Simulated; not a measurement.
**Hg2H2Pd: what a guessed cell relaxes into**

Where does this trial cell of Hg2H2Pd go when cell and atoms are let free, and does the end survive a random kick?

Program: an electronic-structure code. Level of theory: DFT PBE, scalar-relativistic, plane waves, PAW. These are calculated values, not measurements.

## Step 1: The structure to begin with

The structure is trigonal, space group P-3m1 (No. 164). Conventional cell: a = 3.636 Å, b = 3.636 Å, c = 6.387 Å, α = 90.00°, β = 90.00°, γ = 120.00°. Hg (site symmetry 3m) has 4 H at 2.18 to 2.25 Å in its first shell of neighbours. H (site symmetry 3m) has 4 Hg at 2.18 to 2.25 Å and 3 Pd at 2.76 Å in its first shell of neighbours. Pd (site symmetry -3m) is surrounded by 6 H at 2.76 Å and 6 Hg at 3.15 Å.

Structure file:

```
Hg H Pd
1.0
     3.63625    0.00000    0.00000
    -1.81812    3.14908    0.00000
     0.00000    0.00000    6.38683
Hg H Pd
2 2 1
Direct
  0.66667 0.33333 0.86860
  0.33333 0.66667 0.13140
  0.66667 0.33333 0.22054
  0.33333 0.66667 0.77946
  0.00000 0.00000 0.50000
```

The cell is invented: species swapped into a database cell of SrMg2N2 (P-3m1, No. 164), with Pd on the Sr sites, Hg on the Mg sites and H on the N sites. Lengths come from tabulated atomic sizes and are only a guess.

## Step 2: A first look at the guess

input.yaml

```yaml
crystal:
  lattice:
    - [3.63624552, 0.0, 0.0]
    - [-1.81812276, 3.14908099, 0.0]
    - [0.0, 0.0, 6.3868345]
  atoms:
    - { symbol: Hg, position: [0.66666667, 0.33333333, 0.868604] }
    - { symbol: Hg, position: [0.33333333, 0.66666667, 0.131396] }
    - { symbol: H, position: [0.66666667, 0.33333333, 0.22053701] }
    - { symbol: H, position: [0.33333333, 0.66666667, 0.77946299] }
    - { symbol: Pd, position: [0.0, 0.0, 0.5] }
basis:
  ecutwfc: 420
kpoints:
  mp_grid: { grid: [6, 6, 4] }
hamiltonian:
  xc: pbe
scf:
  occupations: { method: gaussian, width: 0.1 }
  lower_state_search: "off"
output:
  forces: true
  stress: true
  eigenvalues: true
```

Launch:

```sh
> dft run input.yaml --threads 1 --pin off --max-ram 2560MiB --backend cpu --events-out ev --progress --plain --runs-dir out
```

Output, cut to the lines that bear on the results:

```text
Warning: RAYON_NUM_THREADS=1 ignored (pool sized by the plan → 1); use --threads N
[...]
Pseudopotentials: kind: paw
Pseudopotential: Hg, paw, valence charge 20, recommended cutoff 420 eV (normal), Hg.paw
Pseudopotential: H, paw, valence charge 1, recommended cutoff 420 eV (normal), H.paw
Pseudopotential: Pd, paw, valence charge 18, recommended cutoff 420 eV (normal), Pd.paw
Functional definition: PBE
[...]
Crystal: 5 atoms, lattice volume = 73.135 Å³
Basis set: ecut = 420 eV, 1401 PW (Γ), exchange–correlation on 50×50×90 points (8 copies of the dense FFT grid, shifted against one another)
Bands: 36, of which v1, the nominal top of the filled ones, is band 30 counted from 1 (29 counted from 0)
Symmetry: 12 space group operations
[...]
SCF converged after 8 iterations
Free energy (F): -34627.252035 eV
[...]
E sigma→0 (E₀):  -34627.247307 eV
Entropy (-TS):   -0.009456 eV (-1.891 meV/atom)
Fermi energy:    14.008074 eV
[...]
--- Forces (eV/Å), atoms counted from 1 ---
  atom   1  Hg    -0.00000000     0.00000000    -3.68228642
  atom   2  Hg     0.00000000    -0.00000000     3.68228642
  atom   3  H      0.00000000    -0.00000000     0.65203638
  atom   4  H     -0.00000000     0.00000000    -0.65203638
  atom   5  Pd    -0.00000000     0.00000000     0.00000000
[...]
--- Stress (GPa, compression-positive) ---
        4.190764       0.000000      -0.000000
        0.000000       4.190764       0.000000
       -0.000000       0.000000       5.846295
  P = ⅓ Tr σ = 4.7426 GPa (47.426 kbar)
--- Band table (eV; the first three rows and the last of 24) ---
[...]
```

Wall time 1.7 s (1 thread of Intel Xeon 6975P-C (Granite Rapids), shared host); peak memory 0.42 GiB.

From the probe: pressure 4.7 GPa, largest force 3.68 eV/Å, gap on this mesh none (metal). A cheap, loose relaxation comes first.

## Step 3: Rough relaxation on the coarse mesh

Edit input.yaml of step 2 so:

```diff
@@ -24 +24,6 @@
   eigenvalues: true
+relax:
+  adjacent_minimum: "off"
+  f_tol: 0.04
+  max_steps: 70
+  cell: { stress_tol: 0.4 }
```

Launch:

```sh
> dft run input.yaml --threads 1 --pin off --max-ram 2560MiB --backend cpu --events-out ev --progress --plain --runs-dir out
```

Output:

```text
Warning: RAYON_NUM_THREADS=1 ignored (pool sized by the plan → 1); use --threads N
Engine: dft, x86_64-unknown-linux-gnu
[... 5 set-up lines as earlier in the session ...]
  parameter kappa = 0.804
  parameter beta = 0.06672455060314922
  exchange = pbe_x(kappa = kappa, mu = beta*pi^2/3)
  correlation = pbe_c(beta = beta)
Crystal: 5 atoms, lattice volume = 73.135 Å³
Basis set: ecut = 420 eV, 1401 PW (Γ), exchange–correlation on 50×50×90 points (8 copies of the dense FFT grid, shifted against one another)
Bands: 36, of which v1, the nominal top of the filled ones, is band 30 counted from 1 (29 counted from 0)
[... 1 set-up line as earlier in the session ...]
Space group: P-3m1 (ITA 164), of the structure as read, at distance tolerance 4.2e-5 Å
k-points: 24 of 144
Non-local potential: Hg, projectors of the file, l = 0: 3, l = 1: 2, l = 2: 2, l = 3: 1
Non-local potential: H, projectors of the file, l = 0: 2, l = 1: 1
Non-local potential: Pd, projectors of the file, l = 0: 2, l = 1: 2, l = 2: 2, l = 3: 1
PAW form: soft (Blöchl's): semilocal exchange-correlation on the pseudo side does not see the compensation charge
PAW one-centre angular grid: Hg, 590 points (default); XC on 64 Gauss nodes
PAW one-centre angular grid: H, 110 points (default); XC on 64 Gauss nodes
PAW one-centre angular grid: Pd, 590 points (default); XC on 64 Gauss nodes
Initial density: superposition of atomic densities (neutral atoms: chi_scale 0, normalization atom), corrected by the library's trained network
Initial wavefunctions: pseudopotential atomic-orbital guess
Functional: x = pbe(κ = 0.804, μ = 0.2195149727645171), c = pbe(β = 0.06672455060314922)
SCF iter   1: F=—  HF=-34627.260933 eV  |F-HF|=—  |Δ(HF+E_count)|=         —  Δρ=7.42e-3  dr2=3.53e-2  ethr=1.77e-3  ⟨swp⟩=6.0  Hψ=3286  notcnv=0
preconditioner: auto → Kerker (q_TF=auto, 2.640 Å⁻¹)  [metal: Δε(μ)=0.059 eV  Ē_g=9.717 eV  σ=0.100 eV  W_gap=0.31  n_scr=22 (ndim 8)  ℏωp=26.1 eV  f_vac=0.000  D(μ)=1.86/eV (n_scr^D=10)]
SCF iter   2: F=—  HF=-34627.256757 eV  |F-HF|=—  |Δ(HF+E_count)|=   4.18e-3  Δρ=4.65e-3  dr2=1.56e-2  ethr=5.89e-5  ⟨swp⟩=1.0  Hψ=1056  notcnv=0
SCF iter   3: F=—  HF=-34627.252023 eV  |F-HF|=—  |Δ(HF+E_count)|=   4.73e-3  Δρ=5.99e-4  dr2=2.19e-4  ethr=2.60e-5  ⟨swp⟩=2.0  Hψ=1138  notcnv=0
SCF iter   4: F=—  HF=-34627.252038 eV  |F-HF|=—  |Δ(HF+E_count)|=   1.47e-5  Δρ=1.94e-4  dr2=3.49e-5  ethr=3.66e-7  ⟨swp⟩=2.1  Hψ=1150  notcnv=0
SCF iter   5: F=—  HF=-34627.252035 eV  |F-HF|=—  |Δ(HF+E_count)|=   3.37e-6  Δρ=7.52e-5  dr2=7.56e-6  ethr=5.81e-8  ⟨swp⟩=2.4  Hψ=1264  notcnv=0
SCF iter   6: F=—  HF=-34627.252035 eV  |F-HF|=—  |Δ(HF+E_count)|=   7.88e-7  Δρ=3.58e-5  dr2=2.39e-6  ethr=1.26e-8  ⟨swp⟩=2.1  Hψ=1125  notcnv=0
SCF iter   7: F=—  HF=-34627.252035 eV  |F-HF|=—  |Δ(HF+E_count)|=   8.37e-8  Δρ=9.55e-6  dr2=2.80e-7  ethr=3.99e-9  ⟨swp⟩=1.6  Hψ=881  notcnv=0
SCF iter   8: F=-34627.252035 eV  HF=-34627.252035 eV  |F-HF|=3.11e-8  |Δ(HF+E_count)|=   3.19e-8  Δρ=3.63e-6  dr2=3.81e-8  ethr=1.67e-10  ⟨swp⟩=7.6  Hψ=3222  notcnv=0
SCF 1 converged in 8 iterations: F = -34627.252035 eV  dr2 = 3.81e-8
relax step   1: F+E_penalty+E_count = -34627.25203526 eV  Δ(F+E_penalty+E_count) = +0.000e0 eV  max|allowed force component| = 3.682e0 eV/Å  Δτ_max = 0.0000 Å  P = +4.743 GPa  Ω = 73.135 Å³  (8 SCF iters, dr2 threshold 1.00e-7 eV, accepted)
[... from here on, the SCF cycles and remarks between the steps are left out ...]
relax step   2: F+E_penalty+E_count = -34628.27213542 eV  Δ(F+E_penalty+E_count) = -1.020e0 eV  max|allowed force component| = 1.427e0 eV/Å  Δτ_max = 0.1978 Å  P = -1.774 GPa  Ω = 74.144 Å³  energy of the carried Pulay correction = -5.921e-4 eV  (6 SCF iters, dr2 threshold 5.00e-7 eV, accepted)
relax step   3: F+E_penalty+E_count = -34628.56926281 eV  Δ(F+E_penalty+E_count) = -2.971e-1 eV  max|allowed force component| = 1.986e-1 eV/Å  Δτ_max = 0.1653 Å  P = +4.448 GPa  Ω = 68.316 Å³  energy of the carried Pulay correction = +2.942e-3 eV  (7 SCF iters, dr2 threshold 5.00e-7 eV, accepted)
relax step   4: F+E_penalty+E_count = -34628.74221390 eV  Δ(F+E_penalty+E_count) = -1.730e-1 eV  max|allowed force component| = 5.595e-1 eV/Å  Δτ_max = 0.1943 Å  P = +1.381 GPa  Ω = 70.109 Å³  energy of the carried Pulay correction = +1.824e-3 eV  (7 SCF iters, dr2 threshold 5.00e-7 eV, accepted)
relax step   5: F+E_penalty+E_count = -34629.02437762 eV  Δ(F+E_penalty+E_count) = -2.822e-1 eV  max|allowed force component| = 7.374e-1 eV/Å  Δτ_max = 0.1930 Å  P = -0.023 GPa  Ω = 70.319 Å³  energy of the carried Pulay correction = +1.695e-3 eV  (7 SCF iters, dr2 threshold 5.00e-7 eV, accepted)
relax step   6: F+E_penalty+E_count = -34629.38021201 eV  Δ(F+E_penalty+E_count) = -3.558e-1 eV  max|allowed force component| = 7.366e-1 eV/Å  Δτ_max = 0.1914 Å  P = -0.733 GPa  Ω = 70.040 Å³  energy of the carried Pulay correction = +1.867e-3 eV  (7 SCF iters, dr2 threshold 5.00e-7 eV, accepted)
relax step   7: F+E_penalty+E_count = -34629.75185116 eV  Δ(F+E_penalty+E_count) = -3.716e-1 eV  max|allowed force component| = 5.837e-1 eV/Å  Δτ_max = 0.1928 Å  P = -1.055 GPa  Ω = 69.576 Å³  energy of the carried Pulay correction = +2.153e-3 eV  (6 SCF iters, dr2 threshold 5.00e-7 eV, accepted)
relax step   8: F+E_penalty+E_count = -34630.09452491 eV  Δ(F+E_penalty+E_count) = -3.427e-1 eV  max|allowed force component| = 3.477e-1 eV/Å  Δτ_max = 0.1922 Å  P = +0.155 GPa  Ω = 68.287 Å³  energy of the carried Pulay correction = +2.960e-3 eV  (6 SCF iters, dr2 threshold 5.00e-7 eV, accepted)
relax step   9: F+E_penalty+E_count = -34630.30541911 eV  Δ(F+E_penalty+E_count) = -2.109e-1 eV  max|allowed force component| = 1.578e-1 eV/Å  Δτ_max = 0.1718 Å  P = +2.924 GPa  Ω = 67.160 Å³  energy of the carried Pulay correction = +3.677e-3 eV  (7 SCF iters, dr2 threshold 5.00e-7 eV, accepted)
relax step  10: F+E_penalty+E_count = -34630.47357039 eV  Δ(F+E_penalty+E_count) = -1.682e-1 eV  max|allowed force component| = 1.378e-1 eV/Å  Δτ_max = 0.0798 Å  P = +2.039 GPa  Ω = 68.665 Å³  energy of the carried Pulay correction = +2.722e-3 eV  (7 SCF iters, dr2 threshold 5.00e-7 eV, accepted)
relax step  11: F+E_penalty+E_count = -34630.62519772 eV  Δ(F+E_penalty+E_count) = -1.516e-1 eV  max|allowed force component| = 5.482e-2 eV/Å  Δτ_max = 0.0574 Å  P = +1.048 GPa  Ω = 69.326 Å³  energy of the carried Pulay correction = +2.309e-3 eV  (7 SCF iters, dr2 threshold 5.00e-7 eV, accepted)
relax step  12: F+E_penalty+E_count = -34630.65997967 eV  Δ(F+E_penalty+E_count) = -3.478e-2 eV  max|allowed force component| = 4.781e-2 eV/Å  Δτ_max = 0.0222 Å  P = -0.289 GPa  Ω = 69.388 Å³  energy of the carried Pulay correction = +2.270e-3 eV  (6 SCF iters, dr2 threshold 5.00e-7 eV, accepted)
relax step  13: F+E_penalty+E_count = -34630.66632552 eV  Δ(F+E_penalty+E_count) = -6.346e-3 eV  max|allowed force component| = 7.739e-3 eV/Å  Δτ_max = 0.0178 Å  P = -0.083 GPa  Ω = 69.517 Å³  energy of the carried Pulay correction = +2.190e-3 eV  (6 SCF iters, dr2 threshold 5.00e-7 eV, accepted)
relax step  14: F+E_penalty+E_count = -34630.82007874 eV  Δ(F+E_penalty+E_count) = -1.538e-1 eV  max|allowed force component| = 1.694e-2 eV/Å  Δτ_max = 0.0000 Å  P = +3.059 GPa  Ω = 69.517 Å³  stress off target by 9.18e0 GPa  SCF on the basis re-selected at this cell (its energy is not comparable with the rows above)  (7 SCF iters)
relax step  15: F+E_penalty+E_count = -34630.94971421 eV  Δ(F+E_penalty+E_count) = -1.296e-1 eV  max|allowed force component| = 4.172e-2 eV/Å  Δτ_max = 0.0090 Å  P = +1.677 GPa  Ω = 71.419 Å³  energy of the carried Pulay correction = -1.123e-3 eV  (6 SCF iters, dr2 threshold 5.00e-7 eV, accepted)
relax step  16: F+E_penalty+E_count = -34631.04169020 eV  Δ(F+E_penalty+E_count) = -9.198e-2 eV  max|allowed force component| = 4.863e-2 eV/Å  Δτ_max = 0.0132 Å  P = +1.543 GPa  Ω = 72.541 Å³  energy of the carried Pulay correction = -1.699e-3 eV  (7 SCF iters, dr2 threshold 5.00e-7 eV, accepted)
relax step  17: F+E_penalty+E_count = -34631.11957440 eV  Δ(F+E_penalty+E_count) = -7.788e-2 eV  max|allowed force component| = 9.756e-2 eV/Å  Δτ_max = 0.0158 Å  P = +0.229 GPa  Ω = 74.374 Å³  energy of the carried Pulay correction = -2.714e-3 eV  (7 SCF iters, dr2 threshold 5.00e-7 eV, accepted)
relax step  18: F+E_penalty+E_count = -34631.20444974 eV  Δ(F+E_penalty+E_count) = -8.488e-2 eV  max|allowed force component| = 4.889e-2 eV/Å  Δτ_max = 0.0491 Å  P = +0.419 GPa  Ω = 74.207 Å³  energy of the carried Pulay correction = -2.433e-3 eV  (6 SCF iters, dr2 threshold 5.00e-7 eV, accepted)
relax step  19: F+E_penalty+E_count = -34631.21667842 eV  Δ(F+E_penalty+E_count) = -1.223e-2 eV  max|allowed force component| = 6.119e-2 eV/Å  Δτ_max = 0.0338 Å  P = -0.480 GPa  Ω = 75.130 Å³  energy of the carried Pulay correction = -2.849e-3 eV  (6 SCF iters, dr2 threshold 5.00e-7 eV, accepted)
relax step  20: F+E_penalty+E_count = -34631.21622437 eV  Δ(F+E_penalty+E_count) = +4.540e-4 eV  max|allowed force component| = 1.004e-1 eV/Å  Δτ_max = 0.0365 Å  P = +0.289 GPa  Ω = 74.458 Å³  energy of the carried Pulay correction = -2.490e-3 eV  (6 SCF iters, dr2 threshold 5.00e-7 eV, rejected (line search))
relax step  21: F+E_penalty+E_count = -34631.22047302 eV  Δ(F+E_penalty+E_count) = -3.795e-3 eV  max|allowed force component| = 1.160e-2 eV/Å  Δτ_max = 0.0102 Å  P = -0.112 GPa  Ω = 74.845 Å³  energy of the carried Pulay correction = -2.702e-3 eV  (8 SCF iters, accepted)
relax step  22: F+E_penalty+E_count = -34631.22066374 eV  Δ(F+E_penalty+E_count) = -1.907e-4 eV  max|allowed force component| = 2.991e-2 eV/Å  Δτ_max = 0.0056 Å  P = +0.020 GPa  Ω = 74.552 Å³  energy of the carried Pulay correction = -2.543e-3 eV  (5 SCF iters, dr2 threshold 4.43e-7 eV, accepted)
relax step  23: F+E_penalty+E_count = -34631.25993233 eV  Δ(F+E_penalty+E_count) = -3.927e-2 eV  max|allowed force component| = 3.415e-2 eV/Å  Δτ_max = 0.0000 Å  P = +0.929 GPa  Ω = 74.552 Å³  stress off target by 2.62e0 GPa  SCF on the basis re-selected at this cell (its energy is not comparable with the rows above)  (6 SCF iters)
relax step  24: F+E_penalty+E_count = -34631.28071181 eV  Δ(F+E_penalty+E_count) = -2.078e-2 eV  max|allowed force component| = 8.400e-3 eV/Å  Δτ_max = 0.0110 Å  P = +0.516 GPa  Ω = 76.090 Å³  energy of the carried Pulay correction = -1.059e-3 eV  (6 SCF iters, dr2 threshold 5.00e-7 eV, accepted)
relax step  25: F+E_penalty+E_count = -34631.29239169 eV  Δ(F+E_penalty+E_count) = -1.168e-2 eV  max|allowed force component| = 2.645e-3 eV/Å  Δτ_max = 0.0082 Å  P = +0.206 GPa  Ω = 78.024 Å³  energy of the carried Pulay correction = -2.550e-3 eV  (6 SCF iters, dr2 threshold 5.00e-7 eV, accepted)
relax step  26: F+E_penalty+E_count = -34631.29257581 eV  Δ(F+E_penalty+E_count) = -1.841e-4 eV  max|allowed force component| = 1.436e-3 eV/Å  Δτ_max = 0.0024 Å  P = +0.026 GPa  Ω = 78.643 Å³  energy of the carried Pulay correction = -3.066e-3 eV  (7 SCF iters, accepted)
relax step  27: F+E_penalty+E_count = -34631.29557434 eV  Δ(F+E_penalty+E_count) = -2.999e-3 eV  max|allowed force component| = 1.505e-3 eV/Å  Δτ_max = 0.0000 Å  P = +0.003 GPa  Ω = 78.643 Å³  stress off target by 5.36e-2 GPa  SCF on the basis re-selected at this cell (its energy is not comparable with the rows above)  (5 SCF iters)
basis re-selected at this cell: Δ(F+E_penalty+E_count) = -2.999e-3 eV, ΔP = -0.024 GPa vs the last step (what re-selecting the basis moved, of the pressure what is left beyond the Pulay correction that the steps carried, after the strain that the cell walked since its last selection, with what the two solves' SCF thresholds leave and, on support functions, any second-order correction that the steps lacked; it is no measure of the basis error at this ecutwfc). The dense FFT grid was sized anew with the basis: this SCF ran on 24×24×72 points, the steps before it on 24×24×64, so part of this shift can come from that change (see relax.cell in the input reference). This SCF's stress stands 5.36e-2 GPa from its target on what of the cell is left free (relax.cell.stress_tol is 4.00e-1 GPa) and its largest allowed force component is 1.50e-3 eV/Å (relax.f_tol is 4.00e-2 eV/Å): within both
SCF converged after 5 iterations
Free energy (F): -34631.295574 eV
Harris-Foulkes:  -34631.295574 eV  (|F-HF|=3.70e-9)
Internal energy: -34631.293432 eV  (E = F + TS)
E sigma→0 (E₀):  -34631.294503 eV
Entropy (-TS):   -0.002143 eV (-0.429 meV/atom)
Fermi energy:    12.187795 eV
--- Per-component energies (eV) ---
  E_band       = -1141.916235
  E_kinetic    = 1746.957034
  E_local      = -8067.613406  (includes V_loc(G=0)·N_el)
  E_nonlocal   = 364.702256
  E_hartree    = 3393.960631
  E_xc         = -627.010151
  E_vxc        = -758.805459  (∫ρ·V_xc dr)
  E_paw        = -23640.738055  (= ΣΔE_a)
  E_vpaw       = -1215.078151  (= ΣTr[D̂ρ^β])
  E_aug_tail   = 0.000054  (compensation charges beyond the density's cutoff)
  E_ewald      = -7801.551794
  E_smearing   = -0.002143  (= −TS)
  E_closure    = 0.000000  (closes the sum)
  Σ components = -34631.295574   (vs F -34631.295574, Δ=0.00e0)
--- Forces (eV/Å), atoms counted from 1 ---
  atom   1  Hg    -0.00000000     0.00000000     0.00150481
  atom   2  Hg     0.00000000     0.00000000    -0.00150481
  atom   3  H      0.00000000    -0.00000000     0.00016721
  atom   4  H     -0.00000000     0.00000000    -0.00016721
  atom   5  Pd     0.00000000     0.00000000     0.00000000
  max |Σ_I F_I| component: 1.16e-18 eV/Å
--- Stress (GPa, compression-positive) ---
       -0.022509      -0.000000      -0.000000
       -0.000000      -0.022509      -0.000000
       -0.000000      -0.000000       0.053640
  P = ⅓ Tr σ = 0.0029 GPa (0.029 kbar)
--- Band table (eV; the first three rows and the last of 24) ---
  k-point 0: bands = ["-102.4122", "-102.4121", "-72.2973", "-50.8466", "-50.8439", "-50.8342", "-50.8342", "-50.8340", "-50.8340", "-38.0771", "-38.0771", "-37.8443", "2.8948", "3.7142", "3.8070", "5.3229", "5.3229", "5.3361", "5.3361", "5.5523", "6.2985", "6.2985", "6.3676", "6.3676", "6.5201", "8.8143", "8.8143", "9.1658", "10.1795", "10.3735", "10.3735", "12.8870", "16.3803", "21.6245", "23.6115", "26.2913"]
[... 3 lines left out ...]
--- Relaxed structure (24 steps of the walk, 23 accepted, 3 SCFs on fresh bases) ---
  F+E_penalty+E_count = -34631.29557434 eV   max|allowed force component| = 1.505e-3 eV/Å   (the final SCF, on the basis selected at the relaxed cell)
  cell:  # Å, volume = 78.6432 Å³
    - [3.0069836233157017, 1.639395208691695e-32, 1.6124702590253564e-16]
    - [-1.5034918116578508, 2.6041242065551744, -8.06235129512678e-17]
    - [2.83220168485234e-16, 7.971154161178886e-32, 10.043113575163009]
  atoms:
    - { symbol: Hg, position: [0.6666666666666666, 0.3333333333333334, 0.8377865285500077] }
    - { symbol: Hg, position: [0.3333333333333334, 0.6666666666666669, 0.16221347144999249] }
    - { symbol: H, position: [0.6666666666666667, 0.3333333333333334, 0.4357515087895834] }
    - { symbol: H, position: [0.33333333333333337, 0.6666666666666669, 0.5642484912104168] }
    - { symbol: Pd, position: [6.162975822039155e-33, -4.281093323234241e-34, 0.5000000000000001] }
```

Wall time 62 s (1 thread of Intel Xeon 6975P-C (Granite Rapids), shared host); peak memory 0.47 GiB.

Relaxation path:

```csv
step,energy from step 1 (eV/cell),largest force component (eV/Å),pressure (GPa),volume (Å³)
1,0.0000,3.6823,4.74,73.13
2,-1.0201,1.4269,-1.77,74.14
3,-1.3172,0.1986,4.45,68.32
4,-1.4902,0.5595,1.38,70.11
5,-1.7723,0.7374,-0.02,70.32
6,-2.1282,0.7366,-0.73,70.04
7,-2.4998,0.5837,-1.06,69.58
8,-2.8425,0.3477,0.15,68.29
9,-3.0534,0.1578,2.92,67.16
10,-3.2215,0.1378,2.04,68.66
11,-3.3732,0.0548,1.05,69.33
12,-3.4079,0.0478,-0.29,69.39
13,-3.4143,0.0077,-0.08,69.52
14,-3.5680,0.0169,3.06,69.52
15,-3.6977,0.0417,1.68,71.42
16,-3.7897,0.0486,1.54,72.54
17,-3.8675,0.0976,0.23,74.37
18,-3.9524,0.0489,0.42,74.21
19,-3.9646,0.0612,-0.48,75.13
20,-3.9642,0.1004,0.29,74.46
21,-3.9684,0.0116,-0.11,74.85
22,-3.9686,0.0299,0.02,74.55
23,-4.0079,0.0342,0.93,74.55
24,-4.0287,0.0084,0.52,76.09
25,-4.0404,0.0026,0.21,78.02
26,-4.0405,0.0014,0.03,78.64
27,-4.0435,0.0015,0.00,78.64
```

Step 1 is the start. Steps 14, 23, 27 each repeat the geometry before them on a plane-wave basis chosen anew, so the energy can jump there without any move. Step 20 was tried and not accepted.

|  | before | after | change |
| --- | --- | --- | --- |
| a (Å) | 3.636 | 3.007 | -17.3 % |
| b (Å) | 3.636 | 3.007 | -17.3 % |
| c (Å) | 6.387 | 10.043 | +57.2 % |
| volume (Å³/atom) | 14.63 | 15.73 | +7.5 % |
| shortest distance (Å) | 2.175 | 1.852 | -14.9 % |
| space group (0.01 Å) | P-3m1 | P-3m1 | same |

The run keeps the 12 symmetry operations of the start, so it could not have lowered the symmetry.

[end of part 1 of 4]
